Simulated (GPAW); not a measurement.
# TaO3 (Pm-3m) in GPAW: convergence with density grid spacing (A)

Aim: find how far density grid spacing (A) must go before the results for TaO3 settle, at PBEsol. This setting moves, with any that are tied to it; all else stays.

All numbers are computed with GPAW 26.7.0; they aren't measurements. Logs are shortened: lines on timing, memory, paths and dates and some standing lists are left out, and cuts for length are marked. The log counts tension as positive stress, the text compression.

## 1. The crystal as given

Symmetry: Pm-3m, No. 221, cubic system. The conventional cell has a = 3.960 Å, b = 3.960 Å, c = 3.960 Å, α = 90.00°, β = 90.00°, γ = 90.00°. Around Ta (site symmetry m-3m) lie 6 O at 1.98 Å. O (site symmetry 4/mmm) is surrounded by 2 Ta at 1.98 Å.

The cell comes from a database or a generator and needn't be the stable form of this composition.

## 2. With density grid spacing (A) 0.24

run.py reads:

```python
from ase import Atoms
from ase.dft.bandgap import bandgap
from ase.io import write
from ase.units import GPa
from gpaw import GPAW, PW, setup_paths

setup_paths.insert(0, '.')

atoms = Atoms(['Ta', 'O', 'O', 'O'],
              cell=[[3.96034437, 0.0, 0.0],
                    [0.0, 3.96034437, 0.0],
                    [0.0, 0.0, 3.96034437]],
              scaled_positions=[[0.5, 0.5, 0.5],
                                [0.5, 0.0, 0.5],
                                [0.5, 0.5, 0.0],
                                [0.0, 0.5, 0.5]],
              pbc=True)

calc = GPAW(mode=PW(800),
            h=0.24,
            xc='PBEsol',
            kpts={'size': (5, 5, 5), 'gamma': True},
            occupations={'name': 'fermi-dirac', 'width': 0.05},
            nbands=29,
            convergence={'density': 1e-05, 'energy': 1e-05},
            maxiter=100,
            txt='gpaw.txt')
atoms.calc = calc
energy = atoms.get_potential_energy()
forces = atoms.get_forces()
stress = atoms.get_stress()
calc.write('gs.gpw')
write('result.traj', atoms)
print(f'Energy: {energy:.6f} eV')
print('Forces (eV/A):')
print(forces.round(4))
print('Stress (GPa):', (stress / GPa).round(3))
print('Fermi level:', round(calc.get_fermi_level(), 4), 'eV')
print(f'Gap: {bandgap(calc)[0]:.4f} eV, direct: {bandgap(calc, direct=True)[0]:.4f} eV')
```

Potentials or basis: PAW data sets generated in the run's folder for this functional, pw.

Run with:

```sh
$ gpaw-setup -f PBEsol O Ta
$ OMP_NUM_THREADS=1 python run.py
```

Run time: 5.8 s. Hardware: 1 thread of Arm Neoverse V1, shared host; peak memory 0.13 GiB.

The input was rejected before any iteration.

## 3. With density grid spacing (A) 0.2

run.py, as its differences from that of step 2:

```diff
@@ -19,3 +19,3 @@
 calc = GPAW(mode=PW(800),
-            h=0.24,
+            h=0.2,
             xc='PBEsol',
```

Potentials or basis: PAW data sets generated in the run's folder for this functional, pw.

Run with:

```sh
$ gpaw-setup -f PBEsol O Ta
$ OMP_NUM_THREADS=1 python run.py
```

gpaw.txt:

```text
__  _  _
 | _ |_)|_||  |
 |__||  | ||/\| - 26.7.0

Input parameters:
  mode=PW(ecut=800.0),
  convergence={'density': 1e-05, 'energy': 1e-05},
  h=0.2,
  kpts=MonkhorstPack(size=(5, 5, 5), gamma=True),
  maxiter=100,
  nbands=29,
  occupations=Occupations(name='fermi-dirac', width=0.05),
  xc=XC(name='PBEsol')

Diagonalizing LCAO Hamiltonian
Converting LCAO to pw mode
   .---------.
  /|         |
 * |         |
 |O|   Ta    |
 | |         |
 | .--O------.
 |/    O    /
 *---------*

Atoms  # Å, Bohr magnetons
|   | symbol |        x |        y |        z |    initial magnetic moments |
|---|--------|----------|----------|----------|-----------------------------|
| 0 |     Ta | 1.980172 | 1.980172 | 1.980172 | ( 0.0000,  0.0000,  0.0000) |
| 1 |      O | 1.980172 | 0.000000 | 1.980172 | ( 0.0000,  0.0000,  0.0000) |
| 2 |      O | 1.980172 | 1.980172 | 0.000000 | ( 0.0000,  0.0000,  0.0000) |
| 3 |      O | 0.000000 | 1.980172 | 1.980172 | ( 0.0000,  0.0000,  0.0000) |

Unit cell  # Å
| periodic |        x |        y |        z |  lengths |    angles |
|----------|----------|----------|----------|----------|-----------|
|      yes | 3.960344 | 0.000000 | 0.000000 | 3.960344 | 90.000000 |
|      yes | 0.000000 | 3.960344 | 0.000000 | 3.960344 | 90.000000 |
|      yes | 0.000000 | 0.000000 | 3.960344 | 3.960344 | 90.000000 |

Number of symmetries: 48
Symmetry operations  # r_c * U_cc + t_c -> r_c
|    | kind |            matrix            |
|----|------|------------------------------|
|  0 |  E   |  1, 0, 0,  0, 1, 0,  0, 0, 1 |
|  1 |  σ   |  1, 0, 0,  0, 1, 0,  0, 0,-1 |
|  2 |  σ   |  1, 0, 0,  0, 0, 1,  0, 1, 0 |
|  3 |  C4  |  1, 0, 0,  0, 0, 1,  0,-1, 0 |
|  4 |  C4  |  1, 0, 0,  0, 0,-1,  0, 1, 0 |
|  5 |  σ   |  1, 0, 0,  0, 0,-1,  0,-1, 0 |
|  6 |  σ   |  1, 0, 0,  0,-1, 0,  0, 0, 1 |
|  7 |  C2  |  1, 0, 0,  0,-1, 0,  0, 0,-1 |
|  8 |  σ   |  0, 1, 0,  1, 0, 0,  0, 0, 1 |
|  9 |  C2  |  0, 1, 0,  1, 0, 0,  0, 0,-1 |
| 10 |  C3  |  0, 1, 0,  0, 0, 1,  1, 0, 0 |
| 11 |  S6  |  0, 1, 0,  0, 0, 1, -1, 0, 0 |
| 12 |  S6  |  0, 1, 0,  0, 0,-1,  1, 0, 0 |
| 13 |  C3  |  0, 1, 0,  0, 0,-1, -1, 0, 0 |
| 14 |  C4  |  0, 1, 0, -1, 0, 0,  0, 0, 1 |
| 15 |  S4  |  0, 1, 0, -1, 0, 0,  0, 0,-1 |
| 16 |  C3  |  0, 0, 1,  1, 0, 0,  0, 1, 0 |
| 17 |  S6  |  0, 0, 1,  1, 0, 0,  0,-1, 0 |
| 18 |  σ   |  0, 0, 1,  0, 1, 0,  1, 0, 0 |
| 19 |  C4  |  0, 0, 1,  0, 1, 0, -1, 0, 0 |
| 20 |  C2  |  0, 0, 1,  0,-1, 0,  1, 0, 0 |
| 21 |  S4  |  0, 0, 1,  0,-1, 0, -1, 0, 0 |
| 22 |  S6  |  0, 0, 1, -1, 0, 0,  0, 1, 0 |
| 23 |  C3  |  0, 0, 1, -1, 0, 0,  0,-1, 0 |
| 24 |  S6  |  0, 0,-1,  1, 0, 0,  0, 1, 0 |
| 25 |  C3  |  0, 0,-1,  1, 0, 0,  0,-1, 0 |
| 26 |  C4  |  0, 0,-1,  0, 1, 0,  1, 0, 0 |
| 27 |  σ   |  0, 0,-1,  0, 1, 0, -1, 0, 0 |
| 28 |  S4  |  0, 0,-1,  0,-1, 0,  1, 0, 0 |
| 29 |  C2  |  0, 0,-1,  0,-1, 0, -1, 0, 0 |
| 30 |  C3  |  0, 0,-1, -1, 0, 0,  0, 1, 0 |
| 31 |  S6  |  0, 0,-1, -1, 0, 0,  0,-1, 0 |
| 32 |  C4  |  0,-1, 0,  1, 0, 0,  0, 0, 1 |
| 33 |  S4  |  0,-1, 0,  1, 0, 0,  0, 0,-1 |
| 34 |  S6  |  0,-1, 0,  0, 0, 1,  1, 0, 0 |
| 35 |  C3  |  0,-1, 0,  0, 0, 1, -1, 0, 0 |
| 36 |  C3  |  0,-1, 0,  0, 0,-1,  1, 0, 0 |
| 37 |  S6  |  0,-1, 0,  0, 0,-1, -1, 0, 0 |
| 38 |  σ   |  0,-1, 0, -1, 0, 0,  0, 0, 1 |
| 39 |  C2  |  0,-1, 0, -1, 0, 0,  0, 0,-1 |
| 40 |  σ   | -1, 0, 0,  0, 1, 0,  0, 0, 1 |
| 41 |  C2  | -1, 0, 0,  0, 1, 0,  0, 0,-1 |
| 42 |  C2  | -1, 0, 0,  0, 0, 1,  0, 1, 0 |
| 43 |  S4  | -1, 0, 0,  0, 0, 1,  0,-1, 0 |
| 44 |  S4  | -1, 0, 0,  0, 0,-1,  0, 1, 0 |
| 45 |  C2  | -1, 0, 0,  0, 0,-1,  0,-1, 0 |
| 46 |  C2  | -1, 0, 0,  0,-1, 0,  0, 0, 1 |
| 47 |  i   | -1, 0, 0,  0,-1, 0,  0, 0,-1 |

BZ-sampling:
  Number of BZ points: 125
  Number of IBZ points: 10

  Monkhorst-Pack size: [5, 5, 5]
  Monkhorst-Pack shift: [0, 0, 0]

K-points  # in reciprocal-cell coordinates
|   |                                coordinates |     weight |
|---|--------------------------------------------|------------|
| 0 | (  0.00000000,   0.00000000,   0.00000000) | 0.00800000 |
| 1 | (  0.20000000,   0.00000000,   0.00000000) | 0.04800000 |
| 2 | (  0.20000000,   0.20000000,   0.00000000) | 0.09600000 |
| 3 | (  0.20000000,   0.20000000,   0.20000000) | 0.06400000 |
| 4 | (  0.40000000,   0.00000000,   0.00000000) | 0.04800000 |
| 5 | (  0.40000000,   0.20000000,   0.00000000) | 0.19200000 |
| 6 | (  0.40000000,   0.20000000,   0.20000000) | 0.19200000 |
| 7 | (  0.40000000,   0.40000000,   0.00000000) | 0.09600000 |
| 8 | (  0.40000000,   0.40000000,   0.20000000) | 0.19200000 |
| 9 | (  0.40000000,   0.40000000,   0.40000000) | 0.06400000 |

Plane wave coefficients: 3201
Cutoff: 800.0 eV

Spin-components: 1 (collinear spins)
Bands:           29
Projectors:      21
Spin-degeneracy: 2
Datatype:        complex128

Parallelization:
  kpt:    1
  domain: 1
  band:   1

Density:
  Valence electrons: 31.0
  Components: 1
  Grid points: [20 20 20]
  Charge: 0.0  # |e|

Potential:
  Grid points: [20 20 20]

species:
  Ta:
    name:    Tantalum
    Z:       73.0
    valence: 13
    core:    60
    charge:  0.0  # [|e|]
    compensation charges:
      type: gauss
      rc: 0.42  # [Å]
      lmax: 2
    cutoffs:
      filter: 2.36  # [Å]
      core: 3.45  # [Å]
    projectors
    | kind |    occ | energy [eV] | rcut [Å] |
    |------|--------|-------------|----------|
    |   5s |  2.000 |     -72.818 |    1.365 |
    |   6s |  2.000 |      -5.457 |    1.365 |
    |   5p |  6.000 |     -39.444 |    1.349 |
    |   6p |  0.000 |      -1.369 |    1.349 |
    |   5d |  3.000 |      -3.632 |    1.307 |
    |    d |        |      23.579 |    1.307 |

    Using partial waves for Ta as LCAO basis

  O:
    name:    Oxygen
    Z:       8.0
    valence: 6
    core:    2
    charge:  0.0  # [|e|]
    compensation charges:
      type: gauss
      rc: 0.21  # [Å]
      lmax: 2
    cutoffs:
      filter: 1.17  # [Å]
      core: 0.83  # [Å]
    projectors
    | kind |    occ | energy [eV] | rcut [Å] |
    |------|--------|-------------|----------|
    |   2s |  2.000 |     -23.808 |    0.688 |
    |   2p |  4.000 |      -8.972 |    0.598 |
    |    s |        |       3.404 |    0.688 |
    |    p |        |      18.239 |    0.598 |
    |    d |        |       0.000 |    0.619 |

    Using partial waves for O as LCAO basis

Reference energy: -430148.041118  # eV

eigensolver:
  PPCG
  Converge bands: occupied
  niter=2

density mixing:
  MSR1-Mixer
  Pratt-step length: 0.05
  Maximum mixing coefficient: 0.75
  Old densities: 10
  SVD Regularization: 0.005
  Good broyden scale: 1.0
  Trust region scale: 1.0
  Backstep threshold: 4.0
  History deletion threshold: 6.0
  Fourier metric: weight=20.0, sigma=0.015

occupation numbers:
  Fermi-Dirac:
    width: 0.0500  # eV

poisson solver:
  ecut: 6400.0  # eV

xc functional:
  name: PBEsol with 2 nearest neighbor stencil

convergence criteria:
- Maximum integral of absolute [dens]ity change: 1e-05 electrons / valence electron
- Maximum [total energy] change in last 3 cyles: 1e-05 eV / valence electron
- Maximum integral of absolute [eigenst]ate change: 4e-08 eV^2 / valence electron
maximum number of iterations: 100

SCF iterations
|iter     | |      energy | eigst |  dens |
|---------|-|-------------|-------|-------|
|iter:   1| |  -39.846943 | +0.14 |       |
|iter:   2| |  -38.714625 | -1.99 | -0.85 |
|iter:   3| |  -35.934514 | -1.11 | -0.91 |
|iter:   4| |  -35.899288 | -2.83 | -1.55 |
|iter:   5| |  -35.896611 | -3.20 | -1.79 |
|iter:   6| |  -35.895921 | -4.67 | -2.69 |
|iter:   7| |  -35.895957 | -5.80 | -3.18 |
|iter:   8| |  -35.895959c| -7.33 | -3.90 |
|iter:   9| |  -35.895959c| -8.47c| -4.70 |
|iter:  10| |  -35.895959c| -9.04c| -5.37c|

Converged in 10 steps
Energy contributions relative to reference atoms: (reference = -430148.041118)

Energy contributions:
  Kinetic:          24.671073
  Coulomb:         -34.340451
  Zero:              0.752267
  External:          0.000000
  Xc:              -26.974165
  Entropy:          -0.009365
  Spinorbit:         0.000000
  ----------------------------
  Free energy:     -35.900641
  Extrapolated:    -35.895959

dipole moment: (-11.116575, -11.116575, -11.116575)  # |e|*Ang

Fermi level: 1.191
Eigenvalues  # (at kpt = [0.000, 0.000, 0.000])
| band index |      eig [eV] | occ [0-2] |
|------------|---------------|-----------|
|          0 |       -65.643 |     2.000 |
|        ... |               |           |
|          8 |        -0.880 |     2.000 |
|          9 |        -0.880 |     2.000 |
|         10 |         0.650 |     2.000 |
|         11 |         0.650 |     2.000 |
|         12 |         0.650 |     2.000 |
|         13 |         0.844 |     1.998 |
[... 8 lines left out ...]
|         22 |        15.502 |     0.000 |
|         23 |        15.538 |     0.000 |
|        ... |               |           |
|         28 |        22.830 |     0.000 |

No gap
No difference between direct/indirect transitions

Forces  # eV/Ang
|        x |        y |        z |
|----------|----------|----------|
| -0.00000 | -0.00000 | -0.00000 |  # Ta   0
|  0.00000 |  0.00000 |  0.00000 |  # O    1
|  0.00000 |  0.00000 |  0.00000 |  # O    2
|  0.00000 | -0.00000 |  0.00000 |  # O    3

Stress tensor  # eV/Ang^3
|        x |        y |        z |
|----------|----------|----------|
| 0.029488 | 0.000000 | 0.000000 |
| 0.000000 | 0.029488 | 0.000000 |
| 0.000000 | 0.000000 | 0.029488 |

# Writing to gs.gpw (mode='')
```

It took 17 s on 1 thread of Arm Neoverse V1, shared host; peak memory 0.17 GiB.

Results:

```yaml
Free_energy: -35.9006 eV
Pressure: -4.7 GPa
Band_gap_on_the_k_mesh: none (metal or under the smearing width)
```

## 4. With density grid spacing (A) 0.17

run.py, as its differences from that of step 3:

```diff
@@ -19,3 +19,3 @@
 calc = GPAW(mode=PW(800),
-            h=0.2,
+            h=0.17,
             xc='PBEsol',
```

Run with:

```sh
$ gpaw-setup -f PBEsol O Ta
$ OMP_NUM_THREADS=1 python run.py
```

Wall time 20 s (1 thread of Arm Neoverse V1, shared host); peak memory 0.17 GiB.

What came out:

- Free energy: -35.8461 eV
- Pressure: -5.2 GPa
- Band gap on the k mesh: none (metal or under the smearing width)

## 5. With density grid spacing (A) 0.15

run.py, as its differences from that of step 4:

```diff
@@ -19,3 +19,3 @@
 calc = GPAW(mode=PW(800),
-            h=0.17,
+            h=0.15,
             xc='PBEsol',
```

Run with:

```sh
$ gpaw-setup -f PBEsol O Ta
$ OMP_NUM_THREADS=1 python run.py
```

Run time: 24 s. Hardware: 1 thread of Arm Neoverse V1, shared host; peak memory 0.18 GiB.

The run converged. Its results:

```yaml
Free_energy: -35.8427 eV
Pressure: -5.2 GPa
Band_gap_on_the_k_mesh: none (metal or under the smearing width)
```

## 6. With density grid spacing (A) 0.13

run.py, as its differences from that of step 5:

```diff
@@ -19,3 +19,3 @@
 calc = GPAW(mode=PW(800),
-            h=0.15,
+            h=0.13,
             xc='PBEsol',
```

Potentials or basis: PAW data sets generated in the run's folder for this functional, pw.

Run with:

```sh
$ gpaw-setup -f PBEsol O Ta
$ OMP_NUM_THREADS=1 python run.py
```

Run time: 25 s. Hardware: 1 thread of Arm Neoverse V1, shared host; peak memory 0.21 GiB.

The run converged. Its results:

* Free energy: -35.8421 eV
* Pressure: -5.2 GPa
* Band gap on the k mesh: none (metal or under the smearing width)

## 7. With density grid spacing (A) 0.11

run.py, as its differences from that of step 6:

```diff
@@ -19,3 +19,3 @@
 calc = GPAW(mode=PW(800),
-            h=0.13,
+            h=0.11,
             xc='PBEsol',
```

Run with:

```sh
$ gpaw-setup -f PBEsol O Ta
$ OMP_NUM_THREADS=1 python run.py
```

Wall time 46 s (1 thread of Arm Neoverse V1, shared host); peak memory 0.28 GiB.

The run converged. Its results:

| Property | Result |
| --- | --- |
| Free energy | -35.8417 eV |
| Pressure | -5.2 GPa |
| Band gap on the k mesh | none (metal or under the smearing width) |

## 8. With density grid spacing (A) 0.09

run.py, as its differences from that of step 7:

```diff
@@ -19,3 +19,3 @@
 calc = GPAW(mode=PW(800),
-            h=0.11,
+            h=0.09,
             xc='PBEsol',
```

Run with:

```sh
$ gpaw-setup -f PBEsol O Ta
$ OMP_NUM_THREADS=1 python run.py
```

Wall time 64 s (1 thread of Arm Neoverse V1, shared host); peak memory 0.35 GiB.

It converged, with:

- Free energy: -35.8416 eV
- Pressure: -5.2 GPa
- Band gap on the k mesh: none (metal or under the smearing width)

## 9. Result

| density grid spacing (A) | energy less the tightest run, at zero smearing (meV/atom) | pressure (GPa) | SCF cycles | CPU time (s) | peak memory (GiB) |
| --- | --- | --- | --- | --- | --- |
| 0.24 | refused | - | - | - | - |
| 0.2 | -14.76 | -4.72 | 10 | 17 | 0.17 |
| 0.17 | -1.12 | -5.20 | 10 | 20 | 0.17 |
| 0.15 | -0.28 | -5.24 | 10 | 24 | 0.18 |
| 0.13 | -0.12 | -5.24 | 10 | 25 | 0.21 |
| 0.11 | -0.03 | -5.24 | 10 | 46 | 0.28 |
| 0.09 | 0.00 | -5.24 | 10 | 64 | 0.35 |

Against the tightest run, the energy stays within 1 meV/atom from 0.15 on; the pressure stays within 0.1 GPa from 0.17 on. The tightest run that finished is the yardstick and may itself not be fully converged.

Caveats: an odd number of electrons without spin polarisation forces a metal; a magnetic or distorted state may lie lower.
